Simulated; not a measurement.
# AlAsH+ (triplet): correlated methods under varied settings

What do other methods and options give for AlAsH+ (triplet) at this geometry, and how long do they take?

Method: the settings change from run to run; program: unnamed code, Gaussian basis.

25 further runs of the same task are left out: 4 for a known fault of the program, 12 that didn't finish, 9 set aside as unsound or not needed. Runs told in other sessions of the task aren't counted.

## (1) The system

The geometry is a PBE0/def2-TZVP stationary point (not a proven minimum) of the parent state, kept for this charge and spin. No spin-orbit coupling is included. The filled d shell of As may be among the frozen orbitals whatever the setting's name suggests.

3 atoms, charge 1, spin multiplicity 3.

Atoms are counted from 1 here; the program's logs count them from 0.

Bond lengths: Al1–As2 2.238 Å, Al1–H3 1.583 Å. Angles: As2–Al1–H3 180.0°.

## (2) MRCISD+Q(6,4)/STO-3G

in.yaml

```yaml
crystal:
  periodic: [false, false, false]
  atoms:
    - {symbol: Al, position_ang: [0.000000, 0.000000, -0.218333]}
    - {symbol: As, position_ang: [0.000000, 0.000000, 2.020067]}
    - {symbol: H, position_ang: [0.000000, 0.000000, -1.801733]}
basis:
  gaussian: {orbitals: STO-3G}
total_charge: 1
magnetization: {spin_polarized: false, initial_magnetization: 2}
correlation: {method: fic_mrcisd_q, electrons: all, active_space: {window: {electrons: 6, orbitals: 4}}}
```

Run with:

```
$ dft run in.yaml --threads 1 --pin off --events-out ev --progress --plain --max-ram 2393MiB
```

What it wrote (excerpt; [...] marks lines left out):

```text
Functional definition: HF
  name "HF"
  cite "Fock, Z. Phys. 61, 126 (1930) doi:10.1007/BF01340294"
  parent pbe
[...]
277 factors; integrals over basis functions are off by at most 2.1e-5 eV
[...]
mean field -66632.82315067 eV, -2448.7110854376 hartree, gradient 3.5e-6 eV, S^2 2.000000; 0 other end points of the search recorded, 0 dependent functions left out
reference -66632.82315067 eV, -2448.7110854376 hartree; 24, 22 occupied and 4, 6 virtual orbitals, 277 factors
state -66632.82315068 eV, -2448.7110854376 hartree
contracted CI cycle   1: correlation 0.00000000 eV, 0.0000000000 hartree, residual 9.08e0 eV
contracted CI cycle   2: correlation -1.41052098 eV, -0.0518356900 hartree, residual 3.40e0 eV
contracted CI cycle   3: correlation -1.56224109 eV, -0.0574113013 hartree, residual 9.33e-1 eV
contracted CI cycle   4: correlation -1.57920468 eV, -0.0580347016 hartree, residual 3.06e-1 eV
contracted CI cycle   5: correlation -1.58079886 eV, -0.0580932865 hartree, residual 1.27e-1 eV
contracted CI cycle   6: correlation -1.58099490 eV, -0.0581004908 hartree, residual 4.74e-2 eV
contracted CI cycle   7: correlation -1.58102835 eV, -0.0581017202 hartree, residual 1.83e-2 eV
contracted CI cycle   8: correlation -1.58103208 eV, -0.0581018573 hartree, residual 5.48e-3 eV
contracted CI cycle   9: correlation -1.58103257 eV, -0.0581018754 hartree, residual 2.06e-3 eV
state -66632.82315068 eV, -2448.7110854376 hartree; corrected -66634.49501115 eV, -2448.7725251767 hartree
WARN: 2 active orbitals are nearly empty or full. The corrections depend on them more than the energy does, and are more stable in an active space without them
Total energy: -66634.49501115 eV, -2448.7725251767 hartree
```

It took 0.93 s on 1 thread of Arm Neoverse V1, shared host.

From the report: 2 determinants; active occupations 2.00, 2.00, 1.00, 1.00. The report marks this result as in doubt.

## (3) CCSDT on ROHF/STO-3G

in.yaml: that of step 2 with these lines changed.

```diff
@@ -10,2 +10,3 @@
 magnetization: {spin_polarized: false, initial_magnetization: 2}
-correlation: {method: fic_mrcisd_q, electrons: all, active_space: {window: {electrons: 6, orbitals: 4}}}
+correlation: {method: ccsdt, electrons: outside_noble_gas}
+scf: {lower_state_search: off}
```

Same command.

What it wrote (excerpt; [...] marks lines left out):

```text
Functional definition: HF
  name "HF"
  cite "Fock, Z. Phys. 61, 126 (1930) doi:10.1007/BF01340294"
  parent pbe
[...]
373 factors; integrals over basis functions are off by at most 4.0e-8 eV
[...]
mean field -66632.82320376 eV, -2448.7110873885 hartree, gradient 4.3e-6 eV, S^2 2.000000; 0 other end points of the search recorded, 0 dependent functions left out
19 core orbitals not correlated: weight in the atoms' cores, before any rotation towards them, 0.997 or more for the frozen orbitals, at most 0.001 for the correlated occupied ones
reference -66632.82320376 eV, -2448.7110873885 hartree; 5, 3 occupied and 4, 6 virtual orbitals, 373 factors
second order -0.92512947 eV of doubles, -0.02535512 eV of singles
cycle   1  -1.21753501 eV  change   -2.7e-1 eV  update   6.2e-2
[...]
cycle  15  -1.45839720 eV  change    2.0e-7 eV  update   6.0e-7
Total energy: -66634.28160096 eV, -2448.7646824971 hartree
Checks for a lower state left out: stability, starts, cluster_reference, orbital_swaps, neighbouring_geometries, increment
```

It took 0.69 s on 1 thread of Arm Neoverse V1, shared host.

From the report: correlation -1.4584 eV; T1 0.022; largest double amplitude 0.11.

## (4) CCSDT(Q)/B on ROHF/STO-3G

in.yaml: that of step 3 with these lines changed.

```diff
@@ -10,3 +10,3 @@
 magnetization: {spin_polarized: false, initial_magnetization: 2}
-correlation: {method: ccsdt, electrons: outside_noble_gas}
-scf: {lower_state_search: off}
+correlation: {method: ccsdt_q_b, electrons: valence, diis_vectors: 2}
+output: {forces: true}
```

Launched as before.

What it wrote (excerpt; [...] marks lines left out):

```text
Functional definition: HF
  name "HF"
  cite "Fock, Z. Phys. 61, 126 (1930) doi:10.1007/BF01340294"
  parent pbe
[...]
373 factors; integrals over basis functions are off by at most 4.0e-8 eV
[...]
mean field -66632.82320376 eV, -2448.7110873885 hartree, gradient 4.3e-6 eV, S^2 2.000000; 2 other end points of the search recorded, 0 dependent functions left out
determinant -66632.82320376 eV, -2448.7110873885 hartree, with singles and doubles -66634.23846840 eV, -2448.7630974047 hartree
determinant -66629.89249930 eV, -2448.6033859860 hartree, with singles and doubles -66631.57029852 eV, -2448.6650439700 hartree
14 core orbitals not correlated: weight in the atoms' cores, before any rotation towards them, 0.999 or more for the frozen orbitals, at most 0.000 for the correlated occupied ones
reference -66632.82320376 eV, -2448.7110873885 hartree; 10, 8 occupied and 4, 6 virtual orbitals, 373 factors
second order -0.93301256 eV of doubles, -0.02537886 eV of singles
cycle   1  -1.22519024 eV  change   -2.7e-1 eV  update   6.3e-2
[...]
cycle  31  -1.46649051 eV  change   -5.3e-9 eV  update   1.6e-6
perturbative correction -0.00078292 eV, -0.0000287716 hartree
[...]
Total energy: -66634.29047718 eV, -2448.7650086922 hartree
Atom 0 at     0.000000     0.000000    -0.218333 Å, force     0.000000     0.000000    -3.307990 eV/Å
Atom 1 at     0.000000     0.000000     2.020067 Å, force    -0.000000     0.000000     1.972390 eV/Å
Atom 2 at     0.000000     0.000000    -1.801733 Å, force    -0.000000     0.000000     1.335601 eV/Å
Dipole moment:     0.000000    -0.000000    -1.103633 e Å
```

Run time: 23 s. Hardware: 1 thread of Arm Neoverse V1, shared host; peak memory 0.62 GiB.

From the report: correlation -1.4673 eV; T1 0.015; largest double amplitude 0.11.

## (5) CCSDT(Q)/cc-pVDZ

in.yaml

```yaml
crystal:
  periodic: [false, false, false]
  atoms:
    - {symbol: Al, position_ang: [0.000000, 0.000000, -0.218333]}
    - {symbol: As, position_ang: [0.000000, 0.000000, 2.020067]}
    - {symbol: H, position_ang: [0.000000, 0.000000, -1.801733]}
basis:
  gaussian: {orbitals: cc-pVDZ, point_charges: [{charge: 1.00, position_ang: [2.724, 0.772, -0.362]}]}
total_charge: 1
magnetization: {spin_polarized: false, initial_magnetization: 2}
hamiltonian: {xc: {name: PBE}}
correlation: {method: ccsdt_q, electrons: outside_noble_gas}
accuracy: high
```

The command is unchanged.

What it wrote (excerpt; [...] marks lines left out):

```text
Functional definition: PBE
  name "PBE"
  cite "Perdew, Burke & Ernzerhof, Phys. Rev. Lett. 77, 3865 (1996) doi:10.1103/PhysRevLett.77.3865"
  parent pbe
[...]
953 factors; integrals over basis functions are off by at most 4.5e-9 eV
[...]
mean field -67427.39024595 eV, -2477.9108876121 hartree, gradient 2.4e-8 eV, S^2 2.000000; 2 other end points of the search recorded, 0 dependent functions left out
19 core orbitals not correlated: weight in the atoms' cores, before any rotation towards them, 1.000 or more for the frozen orbitals, at most 0.000 for the correlated occupied ones
reference -67381.05382459 eV, -2476.2080555350 hartree; 5, 3 occupied and 26, 28 virtual orbitals, 953 factors
second order -3.25107405 eV of doubles, -0.28855668 eV of singles
cycle   1  -3.97781554 eV  change   -4.4e-1 eV  update   7.3e-2
[...]
cycle  35  -4.33089984 eV  change  -3.9e-10 eV  update  8.3e-10
perturbative correction -0.00901795 eV, -0.0003314035 hartree
Total energy: -67385.39374238 eV, -2476.3675445721 hartree
```

It took 25 s on 1 thread of Arm Neoverse V1, shared host; peak memory 0.28 GiB.

From the report: correlation -4.3399 eV; T1 0.029; largest double amplitude 0.06. The orbitals are Kohn-Sham ones, so correlation energy and T1 don't compare with those on Hartree-Fock orbitals.

## (6) CCSDTQ on ROHF/STO-3G

in.yaml

```yaml
crystal:
  periodic: [false, false, false]
  atoms:
    - {symbol: Al, position_ang: [0.000000, 0.000000, -0.218333]}
    - {symbol: As, position_ang: [0.000000, 0.000000, 2.020067]}
    - {symbol: H, position_ang: [0.000000, 0.000000, -1.801733]}
basis:
  gaussian: {orbitals: STO-3G}
total_charge: 1
magnetization: {spin_polarized: false, initial_magnetization: 2}
correlation: {method: ccsdtq, electrons: outside_noble_gas}
output: {forces: true}
```

Same command.

What it wrote (excerpt; [...] marks lines left out):

```text
Functional definition: HF
  name "HF"
  cite "Fock, Z. Phys. 61, 126 (1930) doi:10.1007/BF01340294"
  parent pbe
[...]
373 factors; integrals over basis functions are off by at most 4.0e-8 eV
[...]
mean field -66632.82320376 eV, -2448.7110873885 hartree, gradient 4.3e-6 eV, S^2 2.000000; 2 other end points of the search recorded, 0 dependent functions left out
determinant -66632.82320376 eV, -2448.7110873885 hartree, with singles and doubles -66634.23067917 eV, -2448.7628111557 hartree
determinant -66629.89249930 eV, -2448.6033859860 hartree, with singles and doubles -66631.56108754 eV, -2448.6647054729 hartree
19 core orbitals not correlated: weight in the atoms' cores, before any rotation towards them, 0.997 or more for the frozen orbitals, at most 0.001 for the correlated occupied ones
reference -66632.82320376 eV, -2448.7110873885 hartree; 5, 3 occupied and 4, 6 virtual orbitals, 373 factors
second order -0.92512947 eV of doubles, -0.02535512 eV of singles
cycle   1  -1.21753484 eV  change   -2.7e-1 eV  update   6.2e-2
[...]
cycle  16  -1.45931114 eV  change    5.8e-7 eV  update   5.9e-7
[...]
Total energy: -66634.28251490 eV, -2448.7647160838 hartree
Atom 0 at     0.000000     0.000000    -0.218333 Å, force     0.000000    -0.000000    -3.329549 eV/Å
Atom 1 at     0.000000     0.000000     2.020067 Å, force    -0.000000    -0.000000     1.994759 eV/Å
Atom 2 at     0.000000     0.000000    -1.801733 Å, force    -0.000000     0.000000     1.334790 eV/Å
Dipole moment:    -0.000000     0.000000    -1.104246 e Å
```

It took 47 s on 1 thread of Arm Neoverse V1, shared host; peak memory 0.25 GiB.

From the report: correlation -1.4593 eV; T1 0.022; largest double amplitude 0.11.

## (7) The runs in one table

 † marks a result that the program doubts.

```csv
level,correlated,functions,energy (eV),time
"MRCISD+Q(6,4)/STO-3G †",all,28,-66634.4950,0.93 s
CCSDT on ROHF/STO-3G,outside noble gas,28,-66634.2816,0.69 s
CCSDT(Q)/B on ROHF/STO-3G,valence,28,-66634.2905,23 s
"CCSDT(Q)/cc-pVDZ (beside a point charge, on PBE orbitals)",outside noble gas,50,-67385.3937,25 s
CCSDTQ on ROHF/STO-3G,outside noble gas,28,-66634.2825,47 s
```

## (8) Summary of results

```
quantity                         value
    runs                             5
quickest  CCSDT on ROHF/STO-3G, 0.69 s
 slowest   CCSDTQ on ROHF/STO-3G, 47 s
```

What this shows: Total energies in different bases, with other cores or another treatment of relativity can't be set against each other. «valence» and «outside noble gas» are the program's key words; the logs give how many orbitals each freezes, and for Ga to Kr the 3d shell needn't follow the word's plain sense. CCSDTQ on ROHF/STO-3G took 68 times as long as CCSDT on ROHF/STO-3G; the jobs differ in more than the method.
